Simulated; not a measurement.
# HgTe: maximally localised Wannier functions, part 4 of 4

Aim: build maximally localised Wannier functions for HgTe from several sets of trial orbitals, and check spreads and centres, and how well the models interpolate the bands. Plan: PBE, anion s p, 6×6×6; PBE, anion s p, 4×4×4; PBE, anion p, 6×6×6; PBE, all s p, disentangled, 6×6×6; PBE, metal d and anion p, 6×6×6; PBE, metal d, 6×6×6; r2SCAN, anion s p, 6×6×6; r2SCAN, anion p, 6×6×6; r2SCAN, metal d and anion p, 6×6×6 (level, trial orbitals, Wannier mesh).

Plane waves, PAW; no spin-orbit coupling unless a run is so named.

## (9) r2SCAN, anion p, 6×6×6

input.yaml

```yaml
crystal:
  lattice:
    - [0.0, 3.0204014056, 3.0204014056]
    - [3.0204014056, 0.0, 3.0204014056]
    - [3.0204014056, 3.0204014056, 0.0]
  atoms:
    - { symbol: Hg, position: [0.0, 0.0, 0.0] }
    - { symbol: Te, position: [0.5, 0.5, 0.5] }
kpoints:
  mp_grid: { grid: [6, 6, 6] }
  band_path:
    path:
      - [[0.0, 0.0, 0.0], [0.5, -3.472816891577e-35, 0.5], [0.625, 0.25, 0.625]]
      - [[0.375, 0.375, 0.75], [0.0, 0.0, 0.0], [0.5, 0.5, 0.5], [0.5, 0.25, 0.75], [0.5, -3.472816891577e-35, 0.5]]
    npoints: 10
hamiltonian:
  xc: r2scan
scf:
  occupations: { method: fermi_dirac, width: 0.02 }
  n_extra_bands: 6
output:
  forces: false
  stress: false
  eigenvalues: true
  wannier:
    kmesh: [6, 6, 6]
    projections: [{ species: Te, l: p, shell: 5 }]
    minimise: true
    write_hr: true
    conv_tol: 1.0e-08
    max_iter: 3000
```

Launch:

```
dft run input.yaml --threads 4 --pin off --max-ram 3686MiB --backend cpu --events-out ev --progress --plain --runs-dir out
```

The log of the run, shortened:

```text
Warning: RAYON_NUM_THREADS=4 ignored (pool sized by the plan → 4); use --threads N
scf.n_extra_bands = 6 over 18 filled bands (N_el = 36.0): the run solves 24 bands
[...]
Pseudopotentials: kind: paw
Pseudopotential: Hg, paw, valence charge 20, recommended cutoff 500 eV (meta_gga), Hg.paw
Pseudopotential: Te, paw, valence charge 16, recommended cutoff 500 eV (meta_gga), Te.paw
Functional definition: r2SCAN
[...]
Crystal: 2 atoms, lattice volume = 55.109 Å³
Basis set: ecut = 500 eV, 1411 PW (Γ), exchange–correlation on 128×128×128 points (64 copies of the dense FFT grid, shifted against one another)
[...]
WARN: eigensolver did not converge (k=12): 1 band(s) unlocked after 20 sweeps at ethr=1.81e-12 eV (storage-precision floor; scheduled 1.00e-12 eV) (lowest unlocked band 23, counted from 0; max residual 9.92e-6 eV among the unlocked bands, 9.92e-6 eV over every band; other slots of this [...]
SCF converged after 7 iterations
Free energy (F): -20822.774760 eV
[...]
E sigma→0 (E₀):  -20822.773062 eV
Entropy (-TS):   -0.003397 eV (-1.698 meV/atom)
Fermi energy:    11.538784 eV
[...]
--- Band table (eV; the first three rows and the last of 16) ---
[... band rows left out ...]
[...]
Wannier search: line search 1 of at most 3000: gauge-dependent spread (as the search counts it) 0.3162883 Å², largest recent change 5.1e-2 Å² and fall left 2.6e-5 Å² against conv_tol 1.0e-8 Å², 0 stops escaped
```

Wall time 4.2 s (4 threads of Arm Neoverse V2, shared host); peak memory 0.49 GiB.

The eigensolver's warning concerns residuals under 0.0001 eV, too small to move the results.

wannier.win names the bands that the functions span: combinations of 16-19 (counted from 1; 18 are filled by count, though the bands overlap). Combinations are drawn from entangled bands, so such a model needn't follow any one band.

The head of wannier.spreads.toml:

```toml
omega_i_ang2 = 13.864925984535724
omega_d_ang2 = 0.000000000000000000000000006405062037819277
omega_od_ang2 = 0.23742352317511242
omega_total_ang2 = 14.102349507710835
least_projectability = 0.6054759711342877
b_vectors_match_mmn = true
n_iter = 26
converged = true
rejected_fitted_steps = 1
```

The functions (centres in Å, on-site energies from the highest level of the last filled band):

| n | x | y | z | spread (Å²) | on-site (eV) | nearest atoms | distance (Å) |
| --- | --- | --- | --- | --- | --- | --- | --- |
| 1 | 3.020 | 3.020 | 3.020 | 4.701 | -2.818 | Te2 | 0.00 |
| 2 | 3.020 | 3.020 | 3.020 | 4.701 | -2.818 | Te2 | 0.00 |
| 3 | 3.020 | 3.020 | 3.020 | 4.701 | -2.818 | Te2 | 0.00 |

Along the path each interpolated band stays within 0.83, 0.59, 0.56 eV of the nearest computed level, from the lowest band up.

## (10) r2SCAN, metal d and anion p, 6×6×6

Changes to input.yaml since step 9:

```diff
@@ -26,3 +26,3 @@
     kmesh: [6, 6, 6]
-    projections: [{ species: Te, l: p, shell: 5 }]
+    projections: [{ species: Hg, l: d, shell: 5 }, { species: Te, l: p, shell: 5 }]
     minimise: true
```

Launch:

```
dft run input.yaml --threads 4 --pin off --max-ram 3686MiB --backend cpu --events-out ev --progress --plain --runs-dir out
```

The log of the run, shortened:

```text
Warning: RAYON_NUM_THREADS=4 ignored (pool sized by the plan → 4); use --threads N
scf.n_extra_bands = 6 over 18 filled bands (N_el = 36.0): the run solves 24 bands
[...]
Pseudopotentials: kind: paw
Pseudopotential: Hg, paw, valence charge 20, recommended cutoff 500 eV (meta_gga), Hg.paw
Pseudopotential: Te, paw, valence charge 16, recommended cutoff 500 eV (meta_gga), Te.paw
Functional definition: r2SCAN
[...]
Crystal: 2 atoms, lattice volume = 55.109 Å³
Basis set: ecut = 500 eV, 1411 PW (Γ), exchange–correlation on 128×128×128 points (64 copies of the dense FFT grid, shifted against one another)
[...]
WARN: eigensolver did not converge (k=12): 1 band(s) unlocked after 20 sweeps at ethr=1.81e-12 eV (storage-precision floor; scheduled 1.00e-12 eV) (lowest unlocked band 23, counted from 0; max residual 9.92e-6 eV among the unlocked bands, 9.92e-6 eV over every band; other slots of this [...]
SCF converged after 7 iterations
Free energy (F): -20822.774760 eV
[...]
E sigma→0 (E₀):  -20822.773062 eV
Entropy (-TS):   -0.003397 eV (-1.698 meV/atom)
Fermi energy:    11.538784 eV
[...]
--- Band table (eV; the first three rows and the last of 16) ---
[... band rows left out ...]
[...]
Wannier search: line search 1 of at most 3000: gauge-dependent spread (as the search counts it) 0.7970285 Å², largest recent change 1.0e-1 Å² and fall left 1.1e-4 Å² against conv_tol 1.0e-8 Å², 0 stops escaped
```

It took 4.7 s on 4 threads of Arm Neoverse V2, shared host; peak memory 0.53 GiB.

The eigensolver's warning concerns residuals under 0.0001 eV, too small to move the results.

wannier.win names the bands that the functions span: 11-15, combinations of 16-19 (counted from 1; 18 are filled by count, though the bands overlap). Combinations are drawn from entangled bands, so such a model needn't follow any one band.

The head of wannier.spreads.toml:

```toml
omega_i_ang2 = 14.165231253120197
omega_d_ang2 = 0.000000000000000000000000018778725527346603
omega_od_ang2 = 0.707121603866266
omega_total_ang2 = 14.872352856986463
least_projectability = 0.6900176971687269
b_vectors_match_mmn = true
n_iter = 35
converged = true
rejected_fitted_steps = 1
```

The functions (centres in Å, on-site energies from the highest level of the last filled band):

| n | x | y | z | spread (Å²) | on-site (eV) | nearest atoms | distance (Å) |
| --- | --- | --- | --- | --- | --- | --- | --- |
| 1 | 0.000 | 0.000 | 0.000 | 1.161 | -6.873 | Hg1 | 0.00 |
| 2 | 0.000 | 0.000 | 0.000 | 0.765 | -7.190 | Hg1 | 0.00 |
| 3 | 0.000 | 0.000 | 0.000 | 0.765 | -7.191 | Hg1 | 0.00 |
| 4 | 0.000 | 0.000 | 0.000 | 1.161 | -6.873 | Hg1 | 0.00 |
| 5 | 0.000 | 0.000 | 0.000 | 0.765 | -7.190 | Hg1 | 0.00 |
| 6 | 3.020 | 3.020 | 3.020 | 3.419 | -3.313 | Te2 | 0.00 |
| 7 | 3.020 | 3.020 | 3.020 | 3.419 | -3.313 | Te2 | 0.00 |
| 8 | 3.020 | 3.020 | 3.020 | 3.419 | -3.313 | Te2 | 0.00 |

Along the path each interpolated band stays within 0.03, 0.01, 0.01, 0.01, 0.01, 0.67, 0.58, 0.41 eV of the nearest computed level, from the lowest band up.

## (11) All runs side by side

| run | functions | total spread (Å²) | invariant part (Å²) | mean spread (Å²) | largest miss of a band (eV) | time |
| --- | --- | --- | --- | --- | --- | --- |
| PBE, anion s p, 6×6×6 | 4 | 15.641 | 14.376 | 3.910 | 0.76 | 2.2 s |
| PBE, anion s p, 4×4×4 | 4 | 13.434 | 12.201 | 3.359 | 1.03 | 1.5 s |
| PBE, anion p, 6×6×6 | 3 | 14.454 | 14.217 | 4.818 | 0.76 | 2.1 s |
| PBE, all s p, disentangled, 6×6×6 | 8 | 23.341 | 19.925 | 2.918 | 1.84 | 5.7 s |
| PBE, metal d and anion p, 6×6×6 | 8 | 15.095 | 14.391 | 1.887 | 0.74 | 2.6 s |
| PBE, metal d, 6×6×6 | 5 | 8.531 | 8.255 | 1.706 | 0.07 | 1.6 s |
| r2SCAN, anion s p, 6×6×6 | 4 | 15.314 | 14.047 | 3.828 | 0.83 | 4.3 s |
| r2SCAN, anion p, 6×6×6 | 3 | 14.102 | 13.865 | 4.701 | 0.83 | 4.2 s |
| r2SCAN, metal d and anion p, 6×6×6 | 8 | 14.872 | 14.165 | 1.859 | 0.67 | 4.7 s |

## (12) Outcome

The summary covers parts 1 to 4.

```
                                        quantity                         value
             total spread, PBE, anion s p, 6×6×6     15.64 Å² over 4 functions
             total spread, PBE, anion s p, 4×4×4     13.43 Å² over 4 functions
               total spread, PBE, anion p, 6×6×6     14.45 Å² over 3 functions
 total spread, PBE, all s p, disentangled, 6×6×6     23.34 Å² over 8 functions
   total spread, PBE, metal d and anion p, 6×6×6     15.09 Å² over 8 functions
               total spread, PBE, metal d, 6×6×6      8.53 Å² over 5 functions
          total spread, r2SCAN, anion s p, 6×6×6     15.31 Å² over 4 functions
            total spread, r2SCAN, anion p, 6×6×6     14.10 Å² over 3 functions
total spread, r2SCAN, metal d and anion p, 6×6×6     14.87 Å² over 8 functions
                        centres of the first set  0.51 Å from the nearest atom
```

What this shows: With PBE, anion s p, 6×6×6 the 4 functions move off the atoms, with a mean spread of 3.91 Å²; 92 % of the total is gauge invariant. The total spread goes from 13.43 Å² on 4×4×4 to 15.64 Å² on 6×6×6: finite differences in k understate it on coarse meshes, while the largest miss of a band goes from 1.03 to 0.76 eV. On one set and mesh the functional gives 15.64 (PBE), 15.31 (r2SCAN) Å². The disentangled models miss some band by up to 1.8 eV, which may lie outside their frozen windows.
